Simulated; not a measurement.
# C3H12InP: single points with varied inputs

Aim: run C3H12InP under a spread of inputs, and see what each costs and gives.

Program: an electronic-structure code, Gaussian basis. Level of theory: the settings change from run to run. These are calculated values, not measurements.

### 1 The relaxed structure

An earlier PBE0-D4 in a triple-zeta def2 set relaxation fixed the geometry. In takes a core potential in def2 sets; no spin-orbit term is included.

SMILES `[CH3][In-]([CH3])([CH3])[PH3+]`, 17 atoms, charge 0, spin multiplicity 1.

Atoms are counted from 1 here; the program's logs count them from 0.

Bond lengths: C1–In2 2.175 Å, C1–H6 1.093 Å, C1–H7 1.092 Å, C1–H8 1.092 Å, In2–C3 2.175 Å, In2–C4 2.175 Å, In2–P5 2.874 Å, C3–H9 1.092 Å, C3–H10 1.092 Å, C3–H11 1.093 Å, C4–H12 1.092 Å, C4–H13 1.093 Å, C4–H14 1.092 Å, P5–H15 1.413 Å, P5–H16 1.413 Å, P5–H17 1.413 Å. Angles: In2–C1–H6 109.7°, In2–C1–H7 111.4°, In2–C1–H8 111.4°, H6–C1–H7 107.7°, H6–C1–H8 107.7°, H7–C1–H8 108.8°, C1–In2–C3 119.3°, C1–In2–C4 119.2°, C1–In2–P5 95.0°, C3–In2–C4 119.2°, C3–In2–P5 95.0°, C4–In2–P5 95.0°, In2–C3–H9 111.4°, In2–C3–H10 111.4°, In2–C3–H11 109.7°, H9–C3–H10 108.8°, H9–C3–H11 107.7°, H10–C3–H11 107.7° and more.

As a file:

| atom | x (Å) | y (Å) | z (Å) |
| --- | --- | --- | --- |
| C1 | -0.56042 | 1.17716 | -1.91888 |
| In2 | 0.39593 | -0.14716 | -0.48274 |
| C3 | 2.19885 | 0.51556 | 0.53759 |
| C4 | -0.09990 | -2.26493 | -0.49651 |
| P5 | -1.37567 | 0.51030 | 1.68318 |
| H6 | -0.04634 | 1.10893 | -2.88101 |
| H7 | -0.51677 | 2.21796 | -1.59172 |
| H8 | -1.60488 | 0.90257 | -2.07986 |
| H9 | 2.14981 | 1.57831 | 0.78326 |
| H10 | 2.36776 | -0.05032 | 1.45598 |
| H11 | 3.06535 | 0.36359 | -0.11104 |
| H12 | 0.14574 | -2.73787 | 0.45648 |
| H13 | 0.47337 | -2.77168 | -1.27703 |
| H14 | -1.15960 | -2.42468 | -0.70564 |
| H15 | -2.76544 | 0.28316 | 1.56495 |
| H16 | -1.21865 | -0.10040 | 2.94789 |
| H17 | -1.46816 | 1.83909 | 2.15521 |

### 2 rPW86-PBE/ANO-RCC-VTZP

Options: atoms shaken by 0.15 Å, D3(BJ) with three-body dispersion.

Contents of in.yaml:

```yaml
crystal:
  periodic: [false, false, false]
  atoms:
    - {symbol: C, position_ang: [-0.642050, 0.806740, -1.867335]}
    - {symbol: In, position_ang: [0.149017, 0.077115, -0.404124]}
    - {symbol: C, position_ang: [2.177108, 0.598507, 0.595226]}
    - {symbol: C, position_ang: [0.005309, -2.596867, -0.587357]}
    - {symbol: P, position_ang: [-1.454732, 0.347165, 1.651692]}
    - {symbol: H, position_ang: [0.103691, 1.267723, -2.799216]}
    - {symbol: H, position_ang: [-0.420160, 2.210507, -1.516164]}
    - {symbol: H, position_ang: [-1.863359, 0.963727, -2.022878]}
    - {symbol: H, position_ang: [2.320252, 1.306182, 0.537981]}
    - {symbol: H, position_ang: [2.104146, -0.012233, 1.720337]}
    - {symbol: H, position_ang: [3.278423, 0.574430, 0.093830]}
    - {symbol: H, position_ang: [0.308138, -2.736761, 0.315829]}
    - {symbol: H, position_ang: [0.546699, -2.812304, -1.145422]}
    - {symbol: H, position_ang: [-0.963867, -2.321154, -0.478230]}
    - {symbol: H, position_ang: [-2.760625, 0.256883, 1.430513]}
    - {symbol: H, position_ang: [-1.202187, -0.056217, 2.787240]}
    - {symbol: H, position_ang: [-1.612042, 1.793819, 2.112668]}
basis:
  gaussian: {orbitals: ANO-RCC-VTZP}
hamiltonian: {xc: {name: rPW86-PBE}, dispersion: d3bjatm}
output: {forces: true}
```

Launch:

```console
$ dft run in.yaml --threads 4 --pin off --events-out ev --progress --plain --max-ram 11315MiB
```

Log, shortened:

```text
Functional definition: rPW86-PBE
  name "rPW86-PBE"
  cite "Murray, Lee & Langreth, J. Chem. Theory Comput. 5, 2754 (2009) doi:10.1021/ct900365q"
  cite "Perdew, Burke & Ernzerhof, Phys. Rev. Lett. 77, 3865 (1996) doi:10.1103/PhysRevLett.77.3865"
  parent pbe
[...]
2304 factors; their error is unknown
[...]
mean field -172691.47603772 eV, -6346.2946898994 hartree, gradient 3.7e-5 eV, S^2 0.000000; 0 other end points of the search recorded, 0 dependent functions left out
[...]
reference -172691.47629938 eV, -6346.2946995153 hartree; 47, 47 occupied and 313, 313 virtual orbitals, 2304 factors
Total energy: -172691.87257171 eV, -6346.3092622550 hartree
Relativity: scalar
Atom 0 at    -0.642050     0.806740    -1.867335 Å, force    -3.934491     9.837247    -8.111747 eV/Å
Atom 1 at     0.149017     0.077115    -0.404124 Å, force     5.875873    -5.568035     6.020499 eV/Å
Atom 2 at     2.177108     0.598507     0.595226 Å, force    -5.453809   -39.508573     3.391349 eV/Å
Atom 3 at     0.005309    -2.596867    -0.587357 Å, force   -13.514489     8.362661    12.464683 eV/Å
Atom 4 at    -1.454732     0.347165     1.651692 Å, force     0.835796     4.710687    -4.576468 eV/Å
Atom 5 at     0.103691     1.267723    -2.799216 Å, force    -2.406011    -2.116307     1.754198 eV/Å
Atom 6 at    -0.420160     2.210507    -1.516164 Å, force    -0.872829    -2.811863    -0.266805 eV/Å
Atom 7 at    -1.863359     0.963727    -2.022878 Å, force     3.227051    -0.625134    -0.260740 eV/Å
Atom 8 at     2.320252     1.306182     0.537981 Å, force     5.383169    39.722648    -0.686025 eV/Å
Atom 9 at     2.104146    -0.012233     1.720337 Å, force     0.720369     2.212267    -3.139848 eV/Å
Atom 10 at     3.278423     0.574430     0.093830 Å, force    -1.764441    -2.268423     0.445068 eV/Å
Atom 11 at     0.308138    -2.736761     0.315829 Å, force     2.171233    -1.311437     5.749250 eV/Å
Atom 12 at     0.546699    -2.812304    -1.145422 Å, force    14.048049    -5.874249   -16.633774 eV/Å
Atom 13 at    -0.963867    -2.321154    -0.478230 Å, force    -3.125483    -0.256347    -1.221989 eV/Å
Atom 14 at    -2.760625     0.256883     1.430513 Å, force    -2.293561    -0.733397     0.003396 eV/Å
Atom 15 at    -1.202187    -0.056217     2.787240 Å, force     0.791670    -2.460497     5.589337 eV/Å
Atom 16 at    -1.612042     1.793819     2.112668 Å, force     0.311905    -1.311249    -0.520382 eV/Å
Dipole moment:    -0.667728     0.656520     0.561231 e Å
```

It took 44 s on 4 threads of Arm Neoverse V2, shared host; peak memory 1.2 GiB.

Largest force 40.092 eV/Å, dipole 5.24 D.

### 3 PBE/def2-mTZVPP

Contents of in.yaml:

```yaml
crystal:
  periodic: [false, false, false]
  atoms:
    - {symbol: C, position_ang: [-0.560420, 1.177159, -1.918875]}
    - {symbol: In, position_ang: [0.395932, -0.147159, -0.482741]}
    - {symbol: C, position_ang: [2.198850, 0.515562, 0.537587]}
    - {symbol: C, position_ang: [-0.099898, -2.264928, -0.496514]}
    - {symbol: P, position_ang: [-1.375667, 0.510295, 1.683185]}
    - {symbol: H, position_ang: [-0.046343, 1.108930, -2.881014]}
    - {symbol: H, position_ang: [-0.516772, 2.217960, -1.591720]}
    - {symbol: H, position_ang: [-1.604883, 0.902572, -2.079857]}
    - {symbol: H, position_ang: [2.149814, 1.578314, 0.783263]}
    - {symbol: H, position_ang: [2.367765, -0.050320, 1.455981]}
    - {symbol: H, position_ang: [3.065354, 0.363594, -0.111042]}
    - {symbol: H, position_ang: [0.145744, -2.737873, 0.456477]}
    - {symbol: H, position_ang: [0.473370, -2.771679, -1.277034]}
    - {symbol: H, position_ang: [-1.159596, -2.424677, -0.705640]}
    - {symbol: H, position_ang: [-2.765438, 0.283163, 1.564946]}
    - {symbol: H, position_ang: [-1.218651, -0.100404, 2.947887]}
    - {symbol: H, position_ang: [-1.468160, 1.839091, 2.155211]}
basis:
  gaussian: {orbitals: def2-mTZVPP}
hamiltonian: {xc: {name: PBE}}
```

Same command.

Log:

```text
Functional definition: PBE
  name "PBE"
  cite "Perdew, Burke & Ernzerhof, Phys. Rev. Lett. 77, 3865 (1996) doi:10.1103/PhysRevLett.77.3865"
  parent pbe
  parameter kappa = 0.804
  parameter beta = 0.06672455060314922
  exchange = pbe_x(kappa = kappa, mu = beta*pi^2/3)
  correlation = pbe_c(beta = beta)
1859 factors; their error is unknown
mean field evaluation 1: about -17735.8793 eV, gradient 1.0e2 eV
mean field evaluation 2: about -17672.7922 eV, gradient 1.6e2 eV
mean field evaluation 4: about -17760.2228 eV, gradient 1.5e1 eV
mean field evaluation 8: about -17760.8055 eV, gradient 1.4e-1 eV
mean field evaluation 16: about -17760.7797 eV, gradient 3.9e-4 eV
mean field -17760.77971320 eV, -652.6966157714 hartree, gradient 4.8e-5 eV, S^2 0.000000; 0 other end points of the search recorded, 0 dependent functions left out
reference -17760.77978041 eV, -652.6966182412 hartree; 33, 33 occupied and 147, 147 virtual orbitals, 1859 factors
Total energy: -17760.77978041 eV, -652.6966182412 hartree
```

Run time: 2.2 s. Hardware: 4 threads of Arm Neoverse V2, shared host.

### 4 wB97X-V/def2-mTZVP

Set apart from the defaults: high accuracy.

Changes to in.yaml since step 3:

```diff
@@ -21,3 +21,5 @@
 basis:
-  gaussian: {orbitals: def2-mTZVPP}
-hamiltonian: {xc: {name: PBE}}
+  gaussian: {orbitals: def2-mTZVP}
+hamiltonian: {xc: {name: wB97X-V}}
+accuracy: high
+output: {forces: true}
```

Launched as before.

Log, shortened:

```text
Functional definition: wB97X-V
  name "wB97X-V"
  cite "Mardirossian & Head-Gordon, Phys. Chem. Chem. Phys. 16, 9904 (2014) doi:10.1039/C3CP54374A"
  cite "Becke, J. Chem. Phys. 107, 8554 (1997) doi:10.1063/1.475007"
  cite "Vydrov & Van Voorhis, J. Chem. Phys. 133, 244103 (2010) doi:10.1063/1.3521275"
[...]
      + integral(e_c_pw_opposite_spin*poly(b97_u_opposite, cos0, cos1)) + vv10(b, c)
3307 factors; integrals over basis functions are off by at most 1.3e-8 eV
664 factors; integrals over basis functions are off by at most 1.9e-9 eV
[...]
mean field -17766.87780106 eV, -652.9207163668 hartree, gradient 3.3e-8 eV, S^2 0.000000; 0 other end points of the search recorded, 0 dependent functions left out
[...]
reference -17766.87780079 eV, -652.9207163566 hartree; 33, 33 occupied and 118, 118 virtual orbitals, 3307 factors
Total energy: -17766.87780079 eV, -652.9207163566 hartree
[...]
Atom 7 at    -1.604883     0.902572    -2.079857 Å, force    -0.066838     0.029182    -0.044483 eV/Å
Atom 8 at     2.149814     1.578314     0.783263 Å, force     0.048020     0.057743     0.040748 eV/Å
Atom 9 at     2.367765    -0.050320     1.455981 Å, force     0.055830    -0.000318     0.064775 eV/Å
Atom 10 at     3.065354     0.363594    -0.111042 Å, force     0.085224     0.018261     0.016584 eV/Å
Atom 11 at     0.145744    -2.737873     0.456477 Å, force    -0.007618    -0.076989     0.036185 eV/Å
Atom 12 at     0.473370    -2.771679    -1.277034 Å, force    -0.000895    -0.086019    -0.022130 eV/Å
Atom 13 at    -1.159596    -2.424677    -0.705640 Å, force    -0.054160    -0.065856    -0.005207 eV/Å
Atom 14 at    -2.765438     0.283163     1.564946 Å, force     0.031554    -0.006796    -0.026462 eV/Å
Atom 15 at    -1.218651    -0.100404     2.947887 Å, force     0.021400    -0.004092    -0.035997 eV/Å
Atom 16 at    -1.468160     1.839091     2.155211 Å, force     0.022866    -0.017230    -0.030556 eV/Å
Dipole moment:    -0.397000     0.147425     0.485476 e Å
```

It took 62 s on 4 threads of Arm Neoverse V2, shared host; peak memory 1.3 GiB.

Largest force 0.207 eV/Å, dipole 3.09 D.

### 5 HSE06/ANO-RCC-VTZP

Options: a grid of angular degree 11, the search for lower states set to off.

Changes to in.yaml since step 4:

```diff
@@ -21,5 +21,5 @@
 basis:
-  gaussian: {orbitals: def2-mTZVP}
-hamiltonian: {xc: {name: wB97X-V}}
-accuracy: high
+  gaussian: {orbitals: ANO-RCC-VTZP, final_grid: {core_spheres: 5, valence_spheres: 4, degree: 11}}
+hamiltonian: {xc: {name: HSE06}}
+scf: {lower_state_search: off}
 output: {forces: true}
```

The command is unchanged.

Log, shortened:

```text
Functional definition: HSE06
  name "HSE06"
  cite "Heyd, Scuseria & Ernzerhof, J. Chem. Phys. 118, 8207 (2003) doi:10.1063/1.1564060"
  cite "Krukau, Vydrov, Izmaylov & Scuseria, J. Chem. Phys. 125, 224106 (2006) doi:10.1063/1.2404663"
  cite "Heyd & Scuseria, J. Chem. Phys. 120, 7274 (2004) doi:10.1063/1.1668634"
  cite "Ernzerhof & Perdew, J. Chem. Phys. 109, 3313 (1998) doi:10.1063/1.476928"
  cite "Perdew, Burke & Ernzerhof, Phys. Rev. Lett. 77, 3865 (1996) doi:10.1103/PhysRevLett.77.3865"
  parent pbe
[...]
  # The whole range is PBE's own exchange, as in plane waves. The composition of these papers is wPBEh.
[...]
2508 factors; their error is unknown
199 factors; integrals over basis functions are off by at most 9.7e-7 eV
[...]
Atom 9 at     2.367765    -0.050320     1.455981 Å, force     0.084915    -0.022483     0.070422 eV/Å
Atom 10 at     3.065354     0.363594    -0.111042 Å, force     0.018770    -0.011551     0.060154 eV/Å
Atom 11 at     0.145744    -2.737873     0.456477 Å, force     0.017959    -0.103470     0.040099 eV/Å
Atom 12 at     0.473370    -2.771679    -1.277034 Å, force    -0.005591    -0.041008     0.049119 eV/Å
Atom 13 at    -1.159596    -2.424677    -0.705640 Å, force     0.015301     0.020522     0.040642 eV/Å
Atom 14 at    -2.765438     0.283163     1.564946 Å, force     0.011690     0.001484     0.005632 eV/Å
Atom 15 at    -1.218651    -0.100404     2.947887 Å, force    -0.000769     0.009136    -0.020825 eV/Å
Atom 16 at    -1.468160     1.839091     2.155211 Å, force     0.000037    -0.014426     0.000842 eV/Å
Dipole moment:    -0.376051     0.136845     0.467345 e Å
Checks for a lower state left out: stability, starts, cluster_reference, orbital_swaps, neighbouring_geometries, increment
```

Run time: 35 s. Hardware: 4 threads of Arm Neoverse V2, shared host; peak memory 2.8 GiB.

Largest force 0.215 eV/Å, dipole 2.96 D.

[end of part 1 of 2]
